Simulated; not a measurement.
# GaP: response to strain

Aim: deform GaP (equal xx and yy strain of +1 %) and compute stress, forces and field gradients with LAPW, PAW and all-electron datasets made for the crystal.

Computed with an electronic-structure code (DFT PBE, scalar-relativistic, unless a step's input says otherwise).

## 1. The structure to begin with

It takes space group F-43m (No. 216, cubic). The conventional cell has a = 5.451 Å, b = 5.451 Å, c = 5.451 Å, α = 90.00°, β = 90.00°, γ = 90.00°. Ga (site symmetry -43m) is surrounded by 4 P at 2.36 Å. Around P (site symmetry -43m) lie 4 Ga at 2.36 Å.

Coordinates:

```
Ga P
1.0
     0.00000    2.72525    2.72525
     2.72525    0.00000    2.72525
     2.72525    2.72525    0.00000
Ga P
1 1
Direct
  0.00000 0.00000 0.00000
  0.75000 0.75000 0.75000
```

Atoms are numbered in the order of the input: Ga1, P2.

## 2. After the deformation

Space group F-43m before, I-4m2 after.

## 3. Full-potential LAPW

input.yaml

```yaml
crystal:
  lattice:
    - [0.0, 2.7525025, 2.72525]
    - [2.7525025, 0.0, 2.72525]
    - [2.7525025, 2.7525025, 0.0]
  atoms:
    - { symbol: Ga, position: [0.0, 0.0, 0.0] }
    - { symbol: P, position: [0.75, 0.75, 0.75] }
kpoints:
  mp_grid: { grid: [10, 10, 10] }
  band_path:
    path:
      - [0.0, 0.0, 0.0]
      - [0.0, 0.5, 0.5]
      - [0.25, 0.75, 0.5]
      - [0.0, 0.5, 0.0]
      - [0.0, 0.0, 0.0]
      - [0.5, 0.5, 0.0]
      - [0.3775125, 0.6224875, 0.0]
      - [-0.3775125, 0.3775125, 0.0]
      - [0.0, 0.0, 0.0]
    npoints: 5
scf:
  occupations: { method: fermi_dirac, width: 0.05 }
hamiltonian:
  xc: pbe
  pseudopotentials: { kind: all_electron, lapw: { basis_error: 0.0005 } }
output:
  forces: true
  stress: true
  eigenvalues: true
```

Started as:

```bash
dft run input.yaml --threads 1 --pin off --max-ram 3072MiB --backend cpu --events-out ev --progress --plain --runs-dir out
```

Standard output, shortened:

```text
LAPW: plane waves up to 8.839 Å⁻¹, error target 5.0e-4 eV per atom; small_component_spin mean_spin; P in spheres of 1.071 Å, 13 of its electrons in bands, Dirac shells []; Ga in spheres of 1.304 Å, 21 of its electrons in bands, Dirac shells []
[...]
Pseudopotentials: kind: all_electron
Pseudopotential: Ga, LAPW, valence charge 21, Koelling and Harmon's equation, gaussian nucleus
Pseudopotential: P, LAPW, valence charge 13, Koelling and Harmon's equation, gaussian nucleus
Functional definition: PBE
[...]
Crystal: 2 atoms, lattice volume = 41.294 Å³
Basis set: ecut = 297.6499613600979 eV, 515 PW (Γ), exchange–correlation at level 2
Bands: 21, of which v1, the nominal top of the filled ones, is band 17 counted from 1 (16 counted from 0)
Symmetry: 8 space group operations
Space group: I-4m2 (ITA 119), of the structure as read, at distance tolerance 3.5e-5 Å
k-points: 102 of 1000 (time reversal used)
[...]
SCF iter   1: F=—  HF=-62209.942800 eV  |F-HF|=—  |Δ(HF+E_count)|=         —  Δρ=3.79e-2  dr2=8.30e-1  ethr=2.44e-3  ⟨swp⟩=2.0  Hψ=14676  notcnv=0
[...]
the basis was enlarged: its passes take 273.9 KiB over the memory plan, 1 of 1 planned eigensolver slots
[...]
SCF iter   7: F=-62209.682973 eV  HF=-62209.682973 eV  |F-HF|=1.44e-8  |Δ(HF+E_count)|=   2.14e-6  Δρ=4.40e-6  dr2=1.18e-8  ethr=2.60e-9  ⟨swp⟩=3.0  Hψ=6297  notcnv=0
[...]
NSCF: frozen V_eff on 41 k-points
SCF converged after 7 iterations
Free energy (F): -62209.682973 eV
[...]
E sigma→0 (E₀):  -62209.682973 eV
Fermi energy:    9.035064 eV
[...]
--- Forces (eV/Å), atoms counted from 1 ---
  atom   1  Ga     0.00000000     0.00000000    -0.00000000
  atom   2  P     -0.00000000    -0.00000000    -0.00000000
[...]
--- Stress (GPa, compression-positive) ---
        0.572117      -0.000000      -0.000000
       -0.000000       0.572117       0.000000
       -0.000000       0.000000       1.286435
  P = ⅓ Tr σ = 0.8102 GPa (8.102 kbar)
--- Band table (eV; the first three rows and the last of 102) ---
  k-point 0: bands = ["-159.4925", "-135.0552", "-109.9690", "-109.9690", "-109.9681", "-85.7887", "-85.7856", "-85.7856", "-6.2422", "-6.2422", "-6.2394", "-6.1489", "-6.1476", "-4.0926", "8.2328", "8.2328", "8.2871", "9.9170", "12.1311", "12.1528", "12.1528"]
[...]
```

Run time: 26 s. Hardware: 1 thread of Intel Xeon Platinum 8488C (Sapphire Rapids), shared host; peak memory 0.43 GiB.

Read from it: pressure 0.81 GPa; gap 1.54 eV, indirect from Γ to Γ–M.

## 4. PAW on the default files

input.yaml

```yaml
crystal:
  lattice:
    - [0.0, 2.7525025, 2.72525]
    - [2.7525025, 0.0, 2.72525]
    - [2.7525025, 2.7525025, 0.0]
  atoms:
    - { symbol: Ga, position: [0.0, 0.0, 0.0] }
    - { symbol: P, position: [0.75, 0.75, 0.75] }
kpoints:
  mp_grid: { grid: [10, 10, 10] }
scf:
  occupations: { method: fermi_dirac, width: 0.05 }
hamiltonian:
  xc: pbe
  pseudopotentials: { kind: paw }
output:
  forces: true
  stress: true
  eigenvalues: true
  efg: { contact_densities: true }
```

Started as:

```bash
dft run input.yaml --threads 1 --pin off --max-ram 3072MiB --backend cpu --events-out ev --progress --plain --runs-dir out
```

Standard output, shortened:

```text
[...]
Pseudopotentials: kind: paw
Pseudopotential: Ga, paw, valence charge 13, recommended cutoff 420 eV (normal)
Pseudopotential: P, paw, valence charge 5, recommended cutoff 420 eV (normal)
[... 1 set-up line as earlier in the session ...]
[...]
Crystal: 2 atoms, lattice volume = 41.294 Å³
Basis set: ecut = 420 eV, 845 PW (Γ), exchange–correlation on 54×54×54 points (8 copies of the dense FFT grid, shifted against one another)
Bands: 13, of which v1, the nominal top of the filled ones, is band 9 counted from 1 (8 counted from 0)
[... 2 set-up lines as earlier in the session ...]
k-points: 102 of 1000 (time reversal used)
[...]
SCF iter   1: F=—  HF=-4539.558621 eV  |F-HF|=—  |Δ(HF+E_count)|=         —  Δρ=1.60e-3  dr2=1.49e-3  ethr=1.77e-3  ⟨swp⟩=6.2  Hψ=8641  notcnv=0
[...]
Fermi energy:    7.618621 eV
[...]
--- Forces (eV/Å), atoms counted from 1 ---
  atom   1  Ga    -0.00000000    -0.00000000    -0.00000000
  atom   2  P      0.00000000     0.00000000     0.00000000
[...]
--- Stress (GPa, compression-positive) ---
        0.592076       0.000000      -0.000000
        0.000000       0.592076       0.000000
       -0.000000       0.000000       1.305808
  P = ⅓ Tr σ = 0.8300 GPa (8.300 kbar)
--- PAW observables at the nuclei: V_zz in 10²¹ V/m², potentials from the cell's mean, atoms counted from 1 ---
  atom   1  Ga V_zz =    +0.202648   η = 0.0000   by run symmetry: allowed
            electrostatic potential = -4129.973399 V   contact ρ = 187414.985563 e/Å³
  atom   2  P  V_zz =    -0.123668   η = 0.0000   by run symmetry: allowed
            electrostatic potential = -1494.277986 V   contact ρ = 16019.537564 e/Å³
--- Band table (eV; the first three rows and the last of 102) ---
  k-point 0: bands = ["-7.6636", "-7.6636", "-7.6606", "-7.5697", "-7.5681", "-5.5082", "6.8174", "6.8174", "6.8716", "8.4995", "10.7125", "10.7343", "10.7343"]
[...]
```

Run time: 4.4 s. Hardware: 1 thread of Intel Xeon Platinum 8488C (Sapphire Rapids), shared host; peak memory 0.43 GiB.

In short: pressure 0.83 GPa; gap on the k mesh 1.54 eV; Vzz Ga1 0.20 (η = 0.00), P2 -0.12 (η = 0.00) (10²¹ V/m²).

## 5. All-electron PAW on datasets made for the crystal

input.yaml: that of step 4 with these lines changed.

```diff
@@ -14,3 +14,3 @@
   xc: pbe
-  pseudopotentials: { kind: paw }
+  pseudopotentials: { kind: all_electron, datasets: crystal }
 output:
```

Started as:

```bash
dft run input.yaml --threads 1 --pin off --max-ram 3072MiB --backend cpu --events-out ev --progress --plain --runs-dir out
```

Standard output, shortened:

```text
[...]
[... 1 set-up line as earlier in the session ...]
Pseudopotential: Ga, paw, valence charge 13, recommended cutoff 240 eV (normal), Koelling and Harmon's equation, gaussian nucleus
Pseudopotential: P, paw, valence charge 5, recommended cutoff 240 eV (normal), Koelling and Harmon's equation, gaussian nucleus
[... 1 set-up line as earlier in the session ...]
[...]
Crystal: 2 atoms, lattice volume = 41.294 Å³
Basis set: ecut = 240 eV, 339 PW (Γ), exchange–correlation on 40×40×40 points (8 copies of the dense FFT grid, shifted against one another)
Bands: 13, of which v1, the nominal top of the filled ones, is band 9 counted from 1 (8 counted from 0)
[... 2 set-up lines as earlier in the session ...]
k-points: 102 of 1000 (time reversal used)
[...]
--- Forces (eV/Å), atoms counted from 1 ---
  atom   1  Ga    -0.00000000    -0.00000000    -0.00000000
  atom   2  P      0.00000000     0.00000000     0.00000000
[...]
--- Stress (GPa, compression-positive) ---
        0.570505       0.000000       0.000000
        0.000000       0.570505       0.000000
       -0.000000       0.000000       1.284824
  P = ⅓ Tr σ = 0.8086 GPa (8.086 kbar)
--- PAW observables at the nuclei: V_zz in 10²¹ V/m², potentials from the cell's mean, atoms counted from 1 ---
  atom   1  Ga V_zz =    +0.203521   η = 0.0000   by run symmetry: allowed
            electrostatic potential = -4129.934214 V   contact ρ = 187484.693053 e/Å³
  atom   2  P  V_zz =    -0.121347   η = 0.0000   by run symmetry: allowed
            electrostatic potential = -1494.093936 V   contact ρ = 16032.486516 e/Å³
--- Band table (eV; the first three rows and the last of 102) ---
  k-point 0: bands = ["-6.2416", "-6.2416", "-6.2389", "-6.1484", "-6.1470", "-4.0926", "8.2329", "8.2329", "8.2871", "9.9171", "12.1311"]
[...]
```

It took 10 s on 1 thread of Intel Xeon Platinum 8488C (Sapphire Rapids), shared host; peak memory 0.53 GiB.

Result: pressure 0.81 GPa; gap on the k mesh 1.54 eV; Vzz Ga1 0.20 (η = 0.00), P2 -0.12 (η = 0.00) (10²¹ V/m²).

## 6. Stress and forces compared

Stress (GPa, compression positive):

```
          method    xx    yy    zz    yz    xz    xy
            LAPW  0.57  0.57  1.29  0.00  0.00  0.00
             PAW  0.59  0.59  1.31  0.00  0.00  0.00
crystal datasets  0.57  0.57  1.28  0.00  0.00  0.00
```

```
          method  pressure (GPa)  gap on the k mesh (eV)  Vzz Ga1 (10²¹ V/m²)  Vzz P2 (10²¹ V/m²)  SCF cycles, all passes
            LAPW            0.81                    1.54                    –                   –                       7
             PAW            0.83                    1.54                 0.20               -0.12                       6
crystal datasets            0.81                    1.54                 0.20               -0.12                       8
```

## 7. What came out

```
                                 quantity                                           value
                                 pressure  LAPW 0.81, PAW 0.83, crystal datasets 0.81 GPa
largest shear or deviatoric stress (LAPW)                                        0.48 GPa
```

What this shows: The largest part of the stress beyond the pressure is 0.48 GPa in size, in the zz component; the atoms are carried along and not relaxed. No run of the undeformed cell stands beside it, so the pressure holds what the given cell had before the change. PAW: stress within 0.02 GPa of LAPW. Crystal datasets: stress within 0.01 GPa of LAPW.
